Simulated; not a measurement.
# Mo2N: one candidate structure, part 3 of 3

Aim: relax Mo2N from this start, structure reported for this formula (I4_1/amd, No. 141), and see where it ends.

DFT r2SCAN, scalar-relativistic, plane waves, PAW. The steps go on from the part before.

## Step 4: Relaxing cell and atoms

Input file input.yaml:

```yaml
crystal:
  lattice:
    - [-2.1224164058, 2.1224164058, 3.9861245875]
    - [2.1224164058, -2.1224164058, 3.9861245875]
    - [2.1224164058, 2.1224164058, -3.9861245875]
  atoms:
    - { symbol: Mo, position: [0.2620986391, 0.2620986391, 0.0] }
    - { symbol: Mo, position: [0.0120986391, 0.5120986391, 0.5] }
    - { symbol: Mo, position: [0.4879013609, 0.9879013609, 0.5] }
    - { symbol: Mo, position: [0.7379013609, 0.7379013609, 0.0] }
    - { symbol: "N", position: [0.0, 0.0, 0.0] }
    - { symbol: "N", position: [0.75, 0.25, 0.5] }
basis:
  ecutwfc: 500
kpoints:
  mp_grid: { grid: [12, 12, 12] }
hamiltonian:
  xc: r2scan
scf:
  occupations: { method: gaussian, width: 0.1 }
output:
  forces: true
  stress: true
  eigenvalues: true
relax:
  adjacent_minimum: "off"
  f_tol: 0.01
  max_steps: 80
  cell: { stress_tol: 0.05 }
```

Command:

```bash
$ dft run input.yaml --threads 1 --pin off --max-ram 3072MiB --backend cpu --events-out ev --progress --plain --runs-dir out
```

Log:

```text
Warning: RAYON_NUM_THREADS=1 ignored (pool sized by the plan → 1); use --threads N
Engine: dft, aarch64-unknown-linux-gnu
Pseudopotentials: kind: paw
Pseudopotential: Mo, paw, valence charge 14, recommended cutoff 500 eV (meta_gga), Mo.paw
Pseudopotential: N, paw, valence charge 5, recommended cutoff 500 eV (meta_gga), N.paw
Functional definition: r2SCAN
  parameter k0 = 0.174
  parameter k1 = 0.065
  parameter a1 = 4.9479
  exchange = r2scan_x(k0 = k0, k1 = k1, a1 = a1)
  correlation = r2scan_c
Crystal: 6 atoms, lattice volume = 71.824 Å³
Basis set: ecut = 500 eV, 1799 PW (Γ), exchange–correlation on 160×160×160 points (64 copies of the dense FFT grid, shifted against one another)
Bands: 40, of which v1, the nominal top of the filled ones, is band 33 counted from 1 (32 counted from 0)
Symmetry: 16 space group operations
Space group: I41/amd (ITA 141), of the structure as read, at distance tolerance 4.2e-5 Å
k-points: 163 of 1728
Non-local potential: Mo, projectors of the file, l = 0: 3, l = 1: 2, l = 2: 2, l = 3: 1
Non-local potential: N, projectors of the file, l = 0: 2, l = 1: 2, l = 2: 1
PAW form: soft (Blöchl's): semilocal exchange-correlation on the pseudo side does not see the compensation charge
PAW frozen core: Mo, regenerated for the run's functional (the file was generated under x = pbe(κ = 0.804, μ = 0.2195149727645171), c = pbe(β = 0.06672455060314922))
PAW frozen core: N, regenerated for the run's functional (the file was generated under x = pbe(κ = 0.804, μ = 0.2195149727645171), c = pbe(β = 0.06672455060314922))
PAW one-centre angular grid: Mo, 590 points (default); XC on 160 Gauss nodes
PAW one-centre angular grid: N, 302 points (default); XC on 160 Gauss nodes
Initial density: superposition of atomic densities (neutral atoms: chi_scale 0, normalization atom), corrected by the library's trained network
Initial wavefunctions: pseudopotential atomic-orbital guess
Functional: x = r2scan, c = r2scan; τ floored in thin density (d = 2e-4 eV/Å³)
SCF iter   1: F=—  HF=-20641.840726 eV  |F-HF|=—  |Δ(HF+E_count)|=         —  Δρ=1.19e-2  dr2=6.98e-2  dr2_τ=3.16e-1  ethr=1.77e-3  ⟨swp⟩=5.4  Hψ=23424  notcnv=0
preconditioner: auto → Kerker (q_TF=auto, 2.690 Å⁻¹)  [metal: Δε(μ)=0.003 eV  Ē_g=7.491 eV  σ=0.100 eV  W_gap=0.02  n_scr=22 (ndim 8)  ℏωp=25.5 eV  f_vac=0.000  D(μ)=4.00/eV (n_scr^D=36)]
SCF iter   2: F=—  HF=-20641.934243 eV  |F-HF|=—  |Δ(HF+E_count)|=   9.35e-2  Δρ=6.95e-3  dr2=1.83e-2  dr2_τ=1.08e-3  ethr=1.06e-4  ⟨swp⟩=2.0  Hψ=11436  notcnv=0  defer=185
SCF iter   3: F=—  HF=-20641.937666 eV  |F-HF|=—  |Δ(HF+E_count)|=   3.42e-3  Δρ=1.38e-3  dr2=1.17e-3  dr2_τ=8.01e-5  ethr=2.77e-5  ⟨swp⟩=2.2  Hψ=10520  notcnv=0  defer=185
SCF iter   4: F=—  HF=-20641.937954 eV  |F-HF|=—  |Δ(HF+E_count)|=   2.88e-4  Δρ=9.72e-4  dr2=6.15e-4  dr2_τ=9.15e-5  ethr=1.77e-6  ⟨swp⟩=2.0  Hψ=9079  notcnv=0  defer=185
SCF iter   5: F=—  HF=-20641.937929 eV  |F-HF|=—  |Δ(HF+E_count)|=   2.47e-5  Δρ=3.18e-4  dr2=6.19e-5  dr2_τ=2.05e-6  ethr=9.32e-7  ⟨swp⟩=2.0  Hψ=8343  notcnv=0  defer=185
SCF iter   6: F=—  HF=-20641.937945 eV  |F-HF|=—  |Δ(HF+E_count)|=   1.59e-5  Δρ=3.91e-5  dr2=1.49e-6  dr2_τ=5.55e-8  ethr=9.37e-8  ⟨swp⟩=2.0  Hψ=9078  notcnv=0  defer=185
SCF iter   7: F=-20641.937946 eV  HF=-20641.937946 eV  |F-HF|=9.75e-9  |Δ(HF+E_count)|=   4.46e-7  Δρ=1.15e-5  dr2=7.78e-8  dr2_τ=3.06e-9  ethr=1.52e-10  ⟨swp⟩=7.5  Hψ=29745  notcnv=0
SCF 1 converged in 7 iterations: F = -20641.937946 eV  dr2 = 7.78e-8
relax step   1: F+E_penalty+E_count = -20641.93794571 eV  Δ(F+E_penalty+E_count) = +0.000e0 eV  max|allowed force component| = 8.010e-2 eV/Å  Δτ_max = 0.0000 Å  P = +0.059 GPa  Ω = 71.824 Å³  (7 SCF iters, dr2 threshold 1.00e-7 eV, accepted)
Crystal: 6 atoms, lattice volume = 71.567 Å³
Basis set: ecut = 500 eV, 1791 PW (Γ), exchange–correlation on 160×160×160 points (64 copies of the dense FFT grid, shifted against one another)
Initial density: handed on by an earlier stage of this run
Initial wavefunctions: those handed on with the density
iter 1 solved again at ethr=1.30e-6 eV; its pass at ethr=3.10e-3 eV (dr2=8.60e-4 eV) is discarded
SCF iter   1: F=—  HF=-20641.912577 eV  |F-HF|=—  |Δ(HF+E_count)|=         —  Δρ=1.84e-3  dr2=8.55e-4  dr2_τ=4.74e-2  ethr=1.30e-6  ⟨swp⟩=3.1  Hψ=34023  notcnv=0
preconditioner: auto → Kerker (q_TF=auto, 2.692 Å⁻¹)  [metal: Δε(μ)=0.011 eV  Ē_g=7.416 eV  σ=0.100 eV  W_gap=0.06  n_scr=22 (ndim 8)  ℏωp=25.6 eV  f_vac=0.000  D(μ)=3.91/eV (n_scr^D=34)]
SCF iter   2: F=—  HF=-20641.939830 eV  |F-HF|=—  |Δ(HF+E_count)|=   2.73e-2  Δρ=1.33e-3  dr2=4.84e-4  dr2_τ=7.34e-5  ethr=1.29e-6  ⟨swp⟩=2.2  Hψ=12024  notcnv=0
SCF iter   3: F=—  HF=-20641.940131 eV  |F-HF|=—  |Δ(HF+E_count)|=   3.01e-4  Δρ=5.58e-4  dr2=1.03e-4  dr2_τ=1.56e-5  ethr=7.33e-7  ⟨swp⟩=2.1  Hψ=11037  notcnv=0
SCF iter   4: F=—  HF=-20641.940212 eV  |F-HF|=—  |Δ(HF+E_count)|=   8.06e-5  Δρ=9.48e-5  dr2=4.39e-6  dr2_τ=1.65e-6  ethr=1.56e-7  ⟨swp⟩=2.0  Hψ=11035  notcnv=0
SCF iter   5: F=-20641.940212 eV  HF=-20641.940212 eV  |F-HF|=1.01e-7  |Δ(HF+E_count)|=   3.96e-8  Δρ=3.35e-5  dr2=3.38e-7  dr2_τ=6.40e-8  ethr=9.09e-10  ⟨swp⟩=3.9  Hψ=27918  notcnv=0
SCF 2 converged in 5 iterations: F = -20641.940212 eV  dr2 = 3.38e-7
relax step   2: F+E_penalty+E_count = -20641.94021173 eV  Δ(F+E_penalty+E_count) = -2.266e-3 eV  max|allowed force component| = 1.497e-2 eV/Å  Δτ_max = 0.0110 Å  P = +0.829 GPa  Ω = 71.567 Å³  energy of the carried Pulay correction = +1.620e-4 eV  (5 SCF iters, dr2 threshold 6.00e-7 eV, accepted)
Crystal: 6 atoms, lattice volume = 72.133 Å³
Basis set: ecut = 500 eV, 1847 PW (Γ), exchange–correlation on 160×160×160 points (64 copies of the dense FFT grid, shifted against one another)
iter 1 solved again at ethr=1.47e-6 eV; its pass at ethr=3.10e-3 eV (dr2=9.69e-4 eV) is discarded
SCF iter   1: F=—  HF=-20641.926646 eV  |F-HF|=—  |Δ(HF+E_count)|=         —  Δρ=1.37e-3  dr2=1.03e-3  dr2_τ=1.08e-2  ethr=1.47e-6  ⟨swp⟩=2.0  Hψ=36150  notcnv=0
preconditioner: auto → Kerker (q_TF=auto, 2.688 Å⁻¹)  [metal: Δε(μ)=0.001 eV  Ē_g=7.348 eV  σ=0.100 eV  W_gap=0.01  n_scr=22 (ndim 8)  ℏωp=25.5 eV  f_vac=0.000  D(μ)=3.90/eV (n_scr^D=34)]
SCF iter   2: F=—  HF=-20641.937395 eV  |F-HF|=—  |Δ(HF+E_count)|=   1.07e-2  Δρ=8.71e-4  dr2=3.56e-4  dr2_τ=2.57e-5  ethr=1.47e-6  ⟨swp⟩=2.0  Hψ=11944  notcnv=0
SCF iter   3: F=—  HF=-20641.937430 eV  |F-HF|=—  |Δ(HF+E_count)|=   3.42e-5  Δρ=3.59e-4  dr2=8.76e-5  dr2_τ=1.94e-5  ethr=5.39e-7  ⟨swp⟩=2.0  Hψ=9193  notcnv=0
SCF iter   4: F=—  HF=-20641.937418 eV  |F-HF|=—  |Δ(HF+E_count)|=   1.20e-5  Δρ=1.24e-4  dr2=8.36e-6  dr2_τ=1.55e-6  ethr=1.33e-7  ⟨swp⟩=2.0  Hψ=8959  notcnv=0
SCF iter   5: F=—  HF=-20641.937420 eV  |F-HF|=—  |Δ(HF+E_count)|=   2.70e-6  Δρ=4.10e-5  dr2=1.01e-6  dr2_τ=7.34e-8  ethr=1.27e-8  ⟨swp⟩=2.0  Hψ=9258  notcnv=0
SCF iter   6: F=-20641.937421 eV  HF=-20641.937421 eV  |F-HF|=1.87e-8  |Δ(HF+E_count)|=   3.99e-7  Δρ=8.30e-6  dr2=6.02e-8  dr2_τ=2.38e-9  ethr=9.09e-10  ⟨swp⟩=5.0  Hψ=23686  notcnv=0
SCF 3 converged in 6 iterations: F = -20641.937421 eV  dr2 = 6.02e-8
relax step   3: F+E_penalty+E_count = -20641.93742066 eV  Δ(F+E_penalty+E_count) = +2.791e-3 eV  max|allowed force component| = 2.149e-2 eV/Å  Δτ_max = 0.0030 Å  P = -1.817 GPa  Ω = 72.133 Å³  energy of the carried Pulay correction = -1.932e-4 eV  (6 SCF iters, dr2 threshold 6.00e-7 eV, rejected (line search))
Crystal: 6 atoms, lattice volume = 71.757 Å³
iter 1 solved again at ethr=1.05e-6 eV; its pass at ethr=3.10e-3 eV (dr2=6.95e-4 eV) is discarded
SCF iter   1: F=—  HF=-20641.934273 eV  |F-HF|=—  |Δ(HF+E_count)|=         —  Δρ=1.04e-3  dr2=5.33e-4  dr2_τ=7.74e-3  ethr=1.05e-6  ⟨swp⟩=3.3  Hψ=35083  notcnv=0
preconditioner: auto → Kerker (q_TF=auto, 2.691 Å⁻¹)  [metal: Δε(μ)=0.010 eV  Ē_g=7.405 eV  σ=0.100 eV  W_gap=0.06  n_scr=22 (ndim 8)  ℏωp=25.6 eV  f_vac=0.000  D(μ)=3.93/eV (n_scr^D=34)]
SCF iter   2: F=—  HF=-20641.940684 eV  |F-HF|=—  |Δ(HF+E_count)|=   6.41e-3  Δρ=6.80e-4  dr2=2.02e-4  dr2_τ=1.53e-5  ethr=8.07e-7  ⟨swp⟩=2.0  Hψ=11948  notcnv=0
SCF iter   3: F=—  HF=-20641.940717 eV  |F-HF|=—  |Δ(HF+E_count)|=   3.24e-5  Δρ=2.76e-4  dr2=5.16e-5  dr2_τ=1.13e-5  ethr=3.06e-7  ⟨swp⟩=2.0  Hψ=9204  notcnv=0
SCF iter   4: F=—  HF=-20641.940709 eV  |F-HF|=—  |Δ(HF+E_count)|=   7.87e-6  Δρ=9.73e-5  dr2=4.76e-6  dr2_τ=1.07e-6  ethr=7.82e-8  ⟨swp⟩=2.0  Hψ=8989  notcnv=0
SCF iter   5: F=—  HF=-20641.940712 eV  |F-HF|=—  |Δ(HF+E_count)|=   2.94e-6  Δρ=3.35e-5  dr2=5.72e-7  dr2_τ=4.71e-8  ethr=7.21e-9  ⟨swp⟩=2.1  Hψ=9318  notcnv=0
SCF iter   6: F=—  HF=-20641.940712 eV  |F-HF|=—  |Δ(HF+E_count)|=   2.84e-7  Δρ=6.25e-6  dr2=2.67e-8  dr2_τ=1.40e-9  ethr=8.67e-10  ⟨swp⟩=2.8  Hψ=11768  notcnv=0
SCF iter   7: F=—  HF=-20641.940712 eV  |F-HF|=—  |Δ(HF+E_count)|=   7.34e-9  Δρ=1.05e-6  dr2=8.29e-10  dr2_τ=2.68e-11  ethr=4.05e-11  ⟨swp⟩=2.4  Hψ=10290  notcnv=0
SCF iter   8: F=—  HF=-20641.940712 eV  |F-HF|=—  |Δ(HF+E_count)|=  8.00e-11  Δρ=3.57e-7  dr2=7.92e-11  dr2_τ=4.68e-12  ethr=1.26e-12  ⟨swp⟩=2.0  Hψ=8855  notcnv=0
SCF iter   9: F=-20641.940712 eV  HF=-20641.940712 eV  |F-HF|=1.09e-11  |Δ(HF+E_count)|=  7.28e-12  Δρ=1.23e-7  dr2=9.09e-12  dr2_τ=5.16e-13  ethr=1.00e-12  ⟨swp⟩=4.0  Hψ=20680  notcnv=0
SCF 4 converged in 9 iterations: F = -20641.940712 eV  dr2 = 9.09e-12
relax step   4: F+E_penalty+E_count = -20641.94071193 eV  Δ(F+E_penalty+E_count) = -5.002e-4 eV  max|allowed force component| = 2.211e-3 eV/Å  Δτ_max = 0.0003 Å  P = -0.026 GPa  Ω = 71.757 Å³  energy of the carried Pulay correction = +4.266e-5 eV  (9 SCF iters, accepted)
Initial wavefunctions: pseudopotential atomic-orbital guess (no wavefunctions were taken with the density)
iter 1 solved again at ethr=2.43e-8 eV; its pass at ethr=3.10e-3 eV (dr2=1.60e-5 eV) is discarded
SCF iter   1: F=—  HF=-20641.940668 eV  |F-HF|=—  |Δ(HF+E_count)|=         —  Δρ=2.17e-5  dr2=3.04e-8  dr2_τ=2.55e-7  ethr=2.43e-8  ⟨swp⟩=3.9  Hψ=42202  notcnv=0
preconditioner: auto → Kerker (q_TF=auto, 2.691 Å⁻¹)  [metal: Δε(μ)=0.007 eV  Ē_g=7.398 eV  σ=0.100 eV  W_gap=0.04  n_scr=22 (ndim 8)  ℏωp=25.6 eV  f_vac=0.000  D(μ)=3.92/eV (n_scr^D=34)]
SCF iter   2: F=—  HF=-20641.940668 eV  |F-HF|=—  |Δ(HF+E_count)|=   2.33e-7  Δρ=1.13e-5  dr2=8.19e-9  dr2_τ=1.47e-8  ethr=4.61e-11  ⟨swp⟩=2.1  Hψ=11802  notcnv=0
SCF iter   3: F=—  HF=-20641.940668 eV  |F-HF|=—  |Δ(HF+E_count)|=   1.06e-7  Δρ=7.00e-7  dr2=6.56e-11  dr2_τ=1.10e-10  ethr=1.24e-11  ⟨swp⟩=2.0  Hψ=10719  notcnv=0
SCF iter   4: F=-20641.940668 eV  HF=-20641.940668 eV  |F-HF|=1.46e-11  |Δ(HF+E_count)|=  1.42e-10  Δρ=1.40e-7  dr2=3.60e-12  dr2_τ=2.75e-12  ethr=1.00e-12  ⟨swp⟩=5.3  Hψ=24220  notcnv=0
SCF 5 converged in 4 iterations: F = -20641.940668 eV  dr2 = 3.60e-12
relax step   5: F+E_penalty+E_count = -20641.94066772 eV  Δ(F+E_penalty+E_count) = +4.422e-5 eV  max|allowed force component| = 2.246e-3 eV/Å  Δτ_max = 0.0000 Å  P = -0.026 GPa  Ω = 71.757 Å³  stress off target by 4.52e-2 GPa  SCF on the basis re-selected at this cell (its energy is not comparable with the rows above)  (4 SCF iters)
basis re-selected at this cell: Δ(F+E_penalty+E_count) = +4.422e-5 eV, ΔP = -0.000 GPa vs the last step (what re-selecting the basis moved, of the pressure what is left beyond the Pulay correction that the steps carried, after the strain that the cell walked since its last selection, with what the two solves' SCF thresholds leave and, on support functions, any second-order correction that the steps lacked; it is no measure of the basis error at this ecutwfc). This SCF's stress stands 4.52e-2 GPa from its target on what of the cell is left free (relax.cell.stress_tol is 5.00e-2 GPa) and its largest allowed force component is 2.25e-3 eV/Å (relax.f_tol is 1.00e-2 eV/Å): within both
SCF converged after 4 iterations
Free energy (F): -20641.940668 eV
Harris-Foulkes:  -20641.940668 eV  (|F-HF|=1.46e-11)
Internal energy: -20641.921064 eV  (E = F + TS)
E sigma→0 (E₀):  -20641.930866 eV
Entropy (-TS):   -0.019604 eV (-3.267 meV/atom)
Fermi energy:    21.105583 eV
--- Per-component energies (eV) ---
  E_band       = -208.525026
  E_kinetic    = 2029.509269
  E_local      = -3369.756376  (includes V_loc(G=0)·N_el)
  E_nonlocal   = 659.088673
  E_hartree    = 1103.895104
  E_xc         = -835.010348
  E_vxc        = -1195.856186  (∫ρ·V_xc dr)
  E_paw        = -13126.225748  (= ΣΔE_a)
  E_vpaw       = -616.507129  (= ΣTr[D̂ρ^β])
  E_aug_tail   = 0.000038  (compensation charges beyond the density's cutoff)
  E_vtau       = 77.206459  (kinetic-family band-sum trace: ∫τ·v_τ [+ j·A + Jᵃ·Aᵃ] dr)
  E_ewald      = -7102.477733
  E_core_change = -0.943944  (= ΣΔE_core)
  E_smearing   = -0.019604  (= −TS)
  E_closure    = -0.000000  (closes the sum)
  Σ components = -20641.940668   (vs F -20641.940668, Δ=0.00e0)
--- Forces (eV/Å), atoms counted from 1 ---
  atom   1  Mo    -0.00000000     0.00000000    -0.00224579
  atom   2  Mo    -0.00000000     0.00000000    -0.00224579
  atom   3  Mo     0.00000000     0.00000000     0.00224579
  atom   4  Mo     0.00000000     0.00000000     0.00224579
  atom   5  N      0.00000000    -0.00000000    -0.00000000
  atom   6  N     -0.00000000     0.00000000     0.00000000
  max |Σ_I F_I| component: 2.17e-17 eV/Å
--- Stress (GPa, compression-positive) ---
       -0.016879       0.000000       0.000000
        0.000000      -0.016879      -0.000000
        0.000000      -0.000000      -0.045173
  P = ⅓ Tr σ = -0.0263 GPa (-0.263 kbar)
--- Band table (eV; the first three rows and the last of 163) ---
  k-point 0: bands = ["-42.7001", "-42.4952", "-42.4782", "-42.4361", "-16.4901", "-16.2281", "-16.2281", "-16.2025", "-16.2025", "-15.9841", "-15.9643", "-15.8806", "-15.8806", "-15.5243", "-15.3372", "-15.3372", "2.5415", "3.1084", "13.9029", "14.8958", "14.8958", "15.2405", "15.2997", "15.5296", "15.5296", "15.6946", "16.2490", "18.7858", "18.7858", "19.7556", "20.0496", "20.0496", "20.5416", "20.5416", "20.6995", "21.5911", "22.9742", "23.4234", "23.6869", "23.9875"]
  k-point 1: bands = ["-42.6930", "-42.4976", "-42.4812", "-42.4379", "-16.4752", "-16.2894", "-16.2574", "-16.1987", "-16.1795", "-15.9935", "-15.9403", "-15.8637", "-15.8267", "-15.5377", "-15.3679", "-15.3398", "2.6354", "3.1841", "13.8321", "14.4855", "14.6461", "15.2751", "15.3086", "15.4260", "15.4561", "15.9866", "16.3812", "18.7135", "18.8672", "19.4091", "19.6205", "20.2951", "20.3913", "20.5365", "21.3062", "21.8262", "23.0692", "23.2496", "23.4851", "23.5448"]
  k-point 2: bands = ["-42.6726", "-42.5041", "-42.4894", "-42.4437", "-16.4295", "-16.4044", "-16.3688", "-16.1207", "-16.1189", "-16.0572", "-15.8857", "-15.8144", "-15.7316", "-15.5761", "-15.4402", "-15.3474", "2.8999", "3.3955", "13.6263", "13.7978", "14.1918", "14.6705", "14.9263", "15.3320", "15.7997", "16.4019", "16.9079", "18.5407", "19.1050", "19.1060", "19.1307", "19.8738", "20.6059", "20.9593", "21.9763", "22.1645", "22.1947", "22.9200", "23.4014", "23.6515"]
  k-point 162: bands = ["-42.5801", "-42.5801", "-42.4759", "-42.4759", "-16.5078", "-16.5078", "-16.0757", "-16.0757", "-16.0053", "-16.0053", "-15.9137", "-15.9137", "-15.7074", "-15.7074", "-15.4180", "-15.4180", "2.8811", "2.8811", "14.2942", "14.2942", "15.0770", "15.0770", "15.7628", "15.7628", "15.9507", "15.9507", "16.8864", "16.8864", "17.3294", "17.3294", "20.8672", "20.8672", "21.1309", "21.1309", "21.7227", "21.7227", "22.9335", "22.9335", "23.6144", "23.6144"]
--- Relaxed structure (4 steps of the walk, 3 accepted, 1 SCFs on fresh bases) ---
  F+E_penalty+E_count = -20641.94066772 eV   max|allowed force component| = 2.246e-3 eV/Å   (the final SCF, on the basis selected at the relaxed cell)
  cell:  # Å, volume = 71.7566 Å³
    - [-2.1271021064233766, 2.1271021064233766, 3.964832956196262]
    - [2.1271021064233766, -2.1271021064233766, 3.964832956196262]
    - [2.1271021064233766, 2.1271021064233766, -3.964832956196262]
  atoms:
    - { symbol: Mo, position: [0.2634361786647285, 0.2634361786647285, 6.075440720881645e-35] }
    - { symbol: Mo, position: [0.01343617866472846, 0.5134361786647285, 0.5] }
    - { symbol: Mo, position: [0.48656382133527154, 0.9865638213352715, 0.5] }
    - { symbol: Mo, position: [0.7365638213352717, 0.7365638213352717, 4.715137492235882e-35] }
    - { symbol: N, position: [3.966579903614283e-20, 3.966579903614281e-20, -4.5755162074017135e-35] }
    - { symbol: N, position: [0.75, 0.25000000000000006, 0.5] }
```

It took 5.3 min on 1 thread of Arm Neoverse V2, shared host; peak memory 0.95 GiB.

Relaxation path:

| step | E - E(step 1) (eV/cell) | largest force component (eV/Å) | pressure (GPa) | volume (Å³) |
| --- | --- | --- | --- | --- |
| 1 | 0.0000 | 0.0801 | 0.06 | 71.82 |
| 2 | -0.0023 | 0.0150 | 0.83 | 71.57 |
| 3 | 0.0005 | 0.0215 | -1.82 | 72.13 |
| 4 | -0.0028 | 0.0022 | -0.03 | 71.76 |
| 5 | -0.0027 | 0.0022 | -0.03 | 71.76 |

Step 1 is the start. Step 5 repeats the geometry before it on a plane-wave basis chosen anew for that cell, so its energy need not be comparable with the rows above. Step 3 was tried and not accepted.

Lengths and angles in the start's conventional setting:

|  | before | after | change |
| --- | --- | --- | --- |
| a (Å) | 4.245 | 4.254 | +0.2 % |
| b (Å) | 4.245 | 4.254 | +0.2 % |
| c (Å) | 7.972 | 7.930 | -0.5 % |
| volume (Å³/atom) | 11.97 | 11.96 | -0.1 % |
| shortest distance (Å) | 2.090 | 2.089 | 0.0 % |
| space group (0.01 Å) | I4_1/amd | I4_1/amd | same |

Forces and stress were held to the start's 16 operations: a distortion of lower symmetry was not tested.

## Step 5: Results

This closing draws on all 3 parts. Changes of volume or cell count from the first structure of part 1.

Formation energies count from the elements, computed with the same settings in runs not shown here.

| quantity | value |
| --- | --- |
| cell (conventional) | a = 4.254 Å, b = 4.254 Å, c = 7.930 Å, α = 90.00°, β = 90.00°, γ = 90.00° |
| space group | I4_1/amd (No. 141) |
| volume | 11.96 Å³/atom |
| gap on the mesh | none (metal) |
| formation energy from the elements | -0.318 eV/atom |

**Reading.** The space group stayed I4_1/amd, and from the first guess the volume went from 11.76 to 11.96 Å³/atom. With -0.32 eV/atom it lies under the elements, which doesn't yet make it stable against other compounds of them.
